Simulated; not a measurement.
# Cu3O2: a line through an energy map

How does the energy of Cu3O2 (I4/mmm, No. 139; 5 atoms in the cell) vary with lattice constant a (and b), at lattice constant c = 6.603 Å?

Program: an electronic-structure code. Level of theory: DFT LDA, scalar-relativistic, plane waves, PAW. These are calculated values, not measurements.

16 further runs of the same task are left out: 16 set aside as unsound or not needed.

**1. The structure to begin with**

Symmetry: I4/mmm, No. 139, tetragonal system. Conventional cell: a = 3.910 Å, b = 3.910 Å, c = 7.177 Å, α = 90.00°, β = 90.00°, γ = 90.00°. Cu (site symmetry -4m2) is surrounded by 2 O at 1.79 Å. Around Cu (site symmetry 4/mmm) lie 4 O at 1.96 Å. Around O (site symmetry mmm) lie 4 Cu at 1.79 to 1.96 Å.

As a file:

```
CELL_PARAMETERS angstrom
-1.95500 1.95500 3.58849
1.95500 -1.95500 3.58849
1.95500 1.95500 -3.58849
ATOMIC_POSITIONS crystal
Cu 0.25000 0.75000 0.50000
Cu 0.75000 0.25000 0.50000
Cu 0.00000 0.00000 0.00000
O 0.00000 0.50000 0.50000
O 0.50000 0.00000 0.50000
```

It goes back to an entry of the Materials Project, which need not be the stable form.

It is the result of an earlier relaxation at this level (volume 10.97 Å³/atom; gap on the mesh: none (metal)).

**2. The scan**

The energy is mapped over the lattice constants a and c of the conventional cell.

The axes are (1) lattice constant a (and b): 7 values from 3.793 to 4.027 Å; (2) lattice constant c: 7 values from 6.603 to 7.751 Å.

Nothing else is relaxed (symmetry fixes all fractional coordinates). Energies count from the relaxed crystal. Points are written as (first, second).

**3. Grid point (3.793 Å, 6.603 Å)**

input.yaml

```yaml
crystal:
  lattice:
    - [-1.89635, 1.89635, 3.3014]
    - [1.89635, -1.89635, 3.3014]
    - [1.89635, 1.89635, -3.3014]
  atoms:
    - { symbol: Cu, position: [0.25, 0.75, 0.5] }
    - { symbol: Cu, position: [0.75, 0.25, 0.5] }
    - { symbol: Cu, position: [0.0, 0.0, 0.0] }
    - { symbol: O, position: [0.0, 0.5, 0.5] }
    - { symbol: O, position: [0.5, 0.0, 0.5] }
basis:
  ecutwfc: 520.0
kpoints:
  mp_grid: { grid: [14, 14, 14] }
hamiltonian:
  xc: lda
  pseudopotentials: { kind: paw, paw: { folder: soft_1 } }
scf:
  occupations: { method: gaussian, width: 0.15 }
output:
  forces: true
  stress: true
  eigenvalues: true
```

Command:

```
dft run input.yaml --threads 4 --pin off --max-ram 8192MiB --backend cpu --events-out ev --progress --plain --runs-dir out
```

What it wrote, shortened:

```text
Warning: <dir> the record states the generating functional pbe (its physics header spells it `PBE`), which answers neither for hamiltonian.xc's functional nor for the lda family's — results may be inconsistent (PPs are generated against a specific XC)
[...]
Warning: RAYON_NUM_THREADS=4 ignored (pool sized by the plan → 4); use --threads N
[...]
Pseudopotentials: kind: paw
Pseudopotential: Cu, paw, valence charge 19, recommended cutoff 420 eV (normal), <dir>
Pseudopotential: O, paw, valence charge 6, recommended cutoff 420 eV (normal), <dir>
Functional definition: SPW92
[...]
Crystal: 5 atoms, lattice volume = 47.489 Å³
Basis set: ecut = 520 eV, 1265 PW (Γ)
Bands: 42, of which v1, the nominal top of the filled ones, is band 35 counted from 1 (34 counted from 0)
Symmetry: 16 space group operations
Space group: I4/mmm (ITA 139), of the structure as read, at distance tolerance 3.6e-5 Å
k-points: 244 of 2744
[...]
SCF iter   1: F=—  HF=-20773.294907 eV  |F-HF|=—  |Δ(HF+E_count)|=         —  Δρ=1.05e-1  dr2=2.25e0  ethr=3.10e-3  ⟨swp⟩=5.4  Hψ=33815  notcnv=0  defer=27
[...]
SCF iter  10: F=-20773.100848 eV  HF=-20773.100848 eV  |F-HF|=4.26e-10  |Δ(HF+E_count)|=   1.38e-8  Δρ=5.45e-6  dr2=6.54e-9  ethr=1.45e-10  ⟨swp⟩=9.1  Hψ=41458  notcnv=0
[...]
SCF converged after 10 iterations
Free energy (F): -20773.100848 eV
[...]
E sigma→0 (E₀):  -20773.090442 eV
Entropy (-TS):   -0.020812 eV (-4.162 meV/atom)
Fermi energy:    14.585101 eV
[...]
--- Forces (eV/Å), atoms counted from 1 ---
  atom   1  Cu    -0.00000000     0.00000000     0.00000000
  atom   2  Cu     0.00000000     0.00000000     0.00000000
  atom   3  Cu     0.00000000     0.00000000     0.00000000
  atom   4  O      0.00000000    -0.00000000     0.00000000
  atom   5  O      0.00000000     0.00000000     0.00000000
[...]
--- Stress (GPa, compression-positive) ---
       22.166998       0.000000      -0.000000
        0.000000      22.166998      -0.000000
        0.000000       0.000000      91.470110
  P = ⅓ Tr σ = 45.2680 GPa (452.680 kbar)
--- Band table (eV; the first three rows and the last of 244) ---
[...]
```

Wall time 20 s (4 threads of Arm Neoverse N1, shared host); peak memory 0.69 GiB.

That is 242 meV/atom from the zero.

**4. The run at (3.832 Å, 6.603 Å)**

Changes to input.yaml since step 3:

```diff
@@ -2,5 +2,5 @@
   lattice:
-    - [-1.89635, 1.89635, 3.3014]
-    - [1.89635, -1.89635, 3.3014]
-    - [1.89635, 1.89635, -3.3014]
+    - [-1.9159, 1.9159, 3.3014]
+    - [1.9159, -1.9159, 3.3014]
+    - [1.9159, 1.9159, -3.3014]
   atoms:
```

Command:

```
dft run input.yaml --threads 4 --pin off --max-ram 8192MiB --backend cpu --events-out ev --progress --plain --runs-dir out
```

What it wrote, shortened:

```text
[...]
SCF converged after 10 iterations
Free energy (F): -20773.222506 eV
[...]
E sigma→0 (E₀):  -20773.211561 eV
Entropy (-TS):   -0.021888 eV (-4.378 meV/atom)
Fermi energy:    14.139171 eV
[...]
--- Forces (eV/Å), atoms counted from 1 ---
  atom   1  Cu     0.00000000     0.00000000     0.00000000
  atom   2  Cu     0.00000000     0.00000000     0.00000000
  atom   3  Cu     0.00000000     0.00000000     0.00000000
  atom   4  O      0.00000000     0.00000000    -0.00000000
  atom   5  O     -0.00000000     0.00000000    -0.00000000
[...]
--- Stress (GPa, compression-positive) ---
       17.546360       0.000000       0.000000
        0.000000      17.546360      -0.000000
        0.000000      -0.000000      86.652226
  P = ⅓ Tr σ = 40.5816 GPa (405.816 kbar)
--- Band table (eV; the first three rows and the last of 244) ---
[...]
```

Run time: 22 s. Hardware: 4 threads of Arm Neoverse N1, shared host; peak memory 0.71 GiB.

That is 218 meV/atom from the zero.

**5. The run at (3.871 Å, 6.603 Å)**

Changes to input.yaml since step 4:

```diff
@@ -2,5 +2,5 @@
   lattice:
-    - [-1.9159, 1.9159, 3.3014]
-    - [1.9159, -1.9159, 3.3014]
-    - [1.9159, 1.9159, -3.3014]
+    - [-1.93545, 1.93545, 3.3014]
+    - [1.93545, -1.93545, 3.3014]
+    - [1.93545, 1.93545, -3.3014]
   atoms:
```

Command:

```
dft run input.yaml --threads 4 --pin off --max-ram 8192MiB --backend cpu --events-out ev --progress --plain --runs-dir out
```

What it wrote, shortened:

```text
Warning: <dir> the record states the generating functional pbe (its physics header spells it `PBE`), which answers neither for hamiltonian.xc's functional nor for the lda family's — results may be inconsistent (PPs are generated against a specific XC)
[...]
Warning: RAYON_NUM_THREADS=4 ignored (pool sized by the plan → 4); use --threads N
[...]
[... 4 set-up lines as earlier in the session ...]
[...]
Crystal: 5 atoms, lattice volume = 49.468 Å³
Basis set: ecut = 520 eV, 1301 PW (Γ)
Bands: 42, of which v1, the nominal top of the filled ones, is band 35 counted from 1 (34 counted from 0)
[... 1 set-up line as earlier in the session ...]
Space group: I4/mmm (ITA 139), of the structure as read, at distance tolerance 3.7e-5 Å
k-points: 244 of 2744
[...]
SCF iter   1: F=—  HF=-20773.481348 eV  |F-HF|=—  |Δ(HF+E_count)|=         —  Δρ=1.01e-1  dr2=2.09e0  ethr=3.10e-3  ⟨swp⟩=5.4  Hψ=33743  notcnv=0  defer=17
[...]
SCF iter  10: F=-20773.318456 eV  HF=-20773.318456 eV  |F-HF|=7.12e-9  |Δ(HF+E_count)|=   5.09e-7  Δρ=5.24e-6  dr2=9.67e-9  ethr=1.45e-10  ⟨swp⟩=8.8  Hψ=47763  notcnv=0
[...]
SCF converged after 10 iterations
Free energy (F): -20773.318456 eV
[...]
E sigma→0 (E₀):  -20773.306940 eV
Entropy (-TS):   -0.023032 eV (-4.606 meV/atom)
Fermi energy:    13.709464 eV
[...]
--- Forces (eV/Å), atoms counted from 1 ---
  atom   1  Cu     0.00000000    -0.00000000     0.00000000
  atom   2  Cu     0.00000000    -0.00000000     0.00000000
  atom   3  Cu     0.00000000     0.00000000     0.00000000
  atom   4  O      0.00000000    -0.00000000     0.00000000
  atom   5  O      0.00000000     0.00000000     0.00000000
[...]
--- Stress (GPa, compression-positive) ---
       13.469859       0.000000       0.000000
        0.000000      13.469859       0.000000
       -0.000000       0.000000      82.125195
  P = ⅓ Tr σ = 36.3550 GPa (363.550 kbar)
--- Band table (eV; the first three rows and the last of 244) ---
[...]
```

Run time: 22 s. Hardware: 4 threads of Arm Neoverse N1, shared host; peak memory 0.71 GiB.

On the map this point reads 199 meV/atom.

**6. Changing settings: mp_grid.shift [0.5, 0.5, 0.5], preconditioner kerker_dos, ecutwfc left out**

Changes to input.yaml since step 5:

```diff
@@ -11,6 +11,4 @@
     - { symbol: O, position: [0.5, 0.0, 0.5] }
-basis:
-  ecutwfc: 520.0
 kpoints:
-  mp_grid: { grid: [14, 14, 14] }
+  mp_grid: { grid: [14, 14, 14], shift: [0.5, 0.5, 0.5] }
 hamiltonian:
@@ -20,5 +18,6 @@
   occupations: { method: gaussian, width: 0.15 }
+  mixing: { preconditioner: kerker_dos }
 output:
   forces: true
+  eigenvalues: true
   stress: true
-  eigenvalues: true
```

Command:

```
dft run input.yaml --threads 4 --pin off --max-ram 8192MiB --backend cpu --events-out ev --progress --plain --runs-dir out
```

What it wrote, shortened:

```text
Warning: <dir> the record states the generating functional pbe (its physics header spells it `PBE`), which answers neither for hamiltonian.xc's functional nor for the lda family's — results may be inconsistent (PPs are generated against a specific XC)
[...]
Warning: RAYON_NUM_THREADS=4 ignored (pool sized by the plan → 4); use --threads N
[...]
[... 4 set-up lines as earlier in the session ...]
[...]
Crystal: 5 atoms, lattice volume = 49.468 Å³
Basis set: ecut = 420 eV, 967 PW (Γ)
Bands: 42, of which v1, the nominal top of the filled ones, is band 35 counted from 1 (34 counted from 0)
[... 2 set-up lines as earlier in the session ...]
k-points: 240 of 2744
[...]
SCF iter   1: F=—  HF=-20773.450099 eV  |F-HF|=—  |Δ(HF+E_count)|=         —  Δρ=1.02e-1  dr2=2.13e0  ethr=3.10e-3  ⟨swp⟩=5.3  Hψ=32872  notcnv=0  defer=20
[...]
SCF iter  13: F=-20773.301416 eV  HF=-20773.301416 eV  |F-HF|=4.22e-8  |Δ(HF+E_count)|=   4.64e-7  Δρ=1.29e-5  dr2=6.27e-8  ethr=1.45e-10  ⟨swp⟩=8.0  Hψ=48114  notcnv=0
[...]
SCF converged after 13 iterations
Free energy (F): -20773.301416 eV
[...]
E sigma→0 (E₀):  -20773.289879 eV
Entropy (-TS):   -0.023074 eV (-4.615 meV/atom)
Fermi energy:    13.713342 eV
[...]
--- Forces (eV/Å), atoms counted from 1 ---
  atom   1  Cu     0.00000000     0.00000000     0.00000000
  atom   2  Cu     0.00000000     0.00000000     0.00000000
  atom   3  Cu    -0.00000000     0.00000000     0.00000000
  atom   4  O      0.00000000     0.00000000     0.00000000
  atom   5  O      0.00000000     0.00000000     0.00000000
[...]
--- Stress (GPa, compression-positive) ---
       13.496400       0.000000       0.000000
        0.000000      13.496400       0.000000
       -0.000000      -0.000000      82.243167
  P = ⅓ Tr σ = 36.4120 GPa (364.120 kbar)
--- Band table (eV; the first three rows and the last of 240) ---
[...]
```

Run time: 17 s. Hardware: 4 threads of Arm Neoverse N1, shared host; peak memory 0.6 GiB.

```tsv
run	ending	energy change	pressure (GPa)	gap (eV)	force (eV/Å)	cycles	time
step 5	converged	0	36.4	0.00	0.00	10	22 s
variant	converged	+3.4 meV/atom	36.4	0.00	0.00	13	17 s
```

Changing the k-point mesh, mixing and cutoff moves the energy by +3.4 meV/atom. More than one kind of setting changed, and this run alone doesn't tell their shares apart.

[end of part 1 of 2]
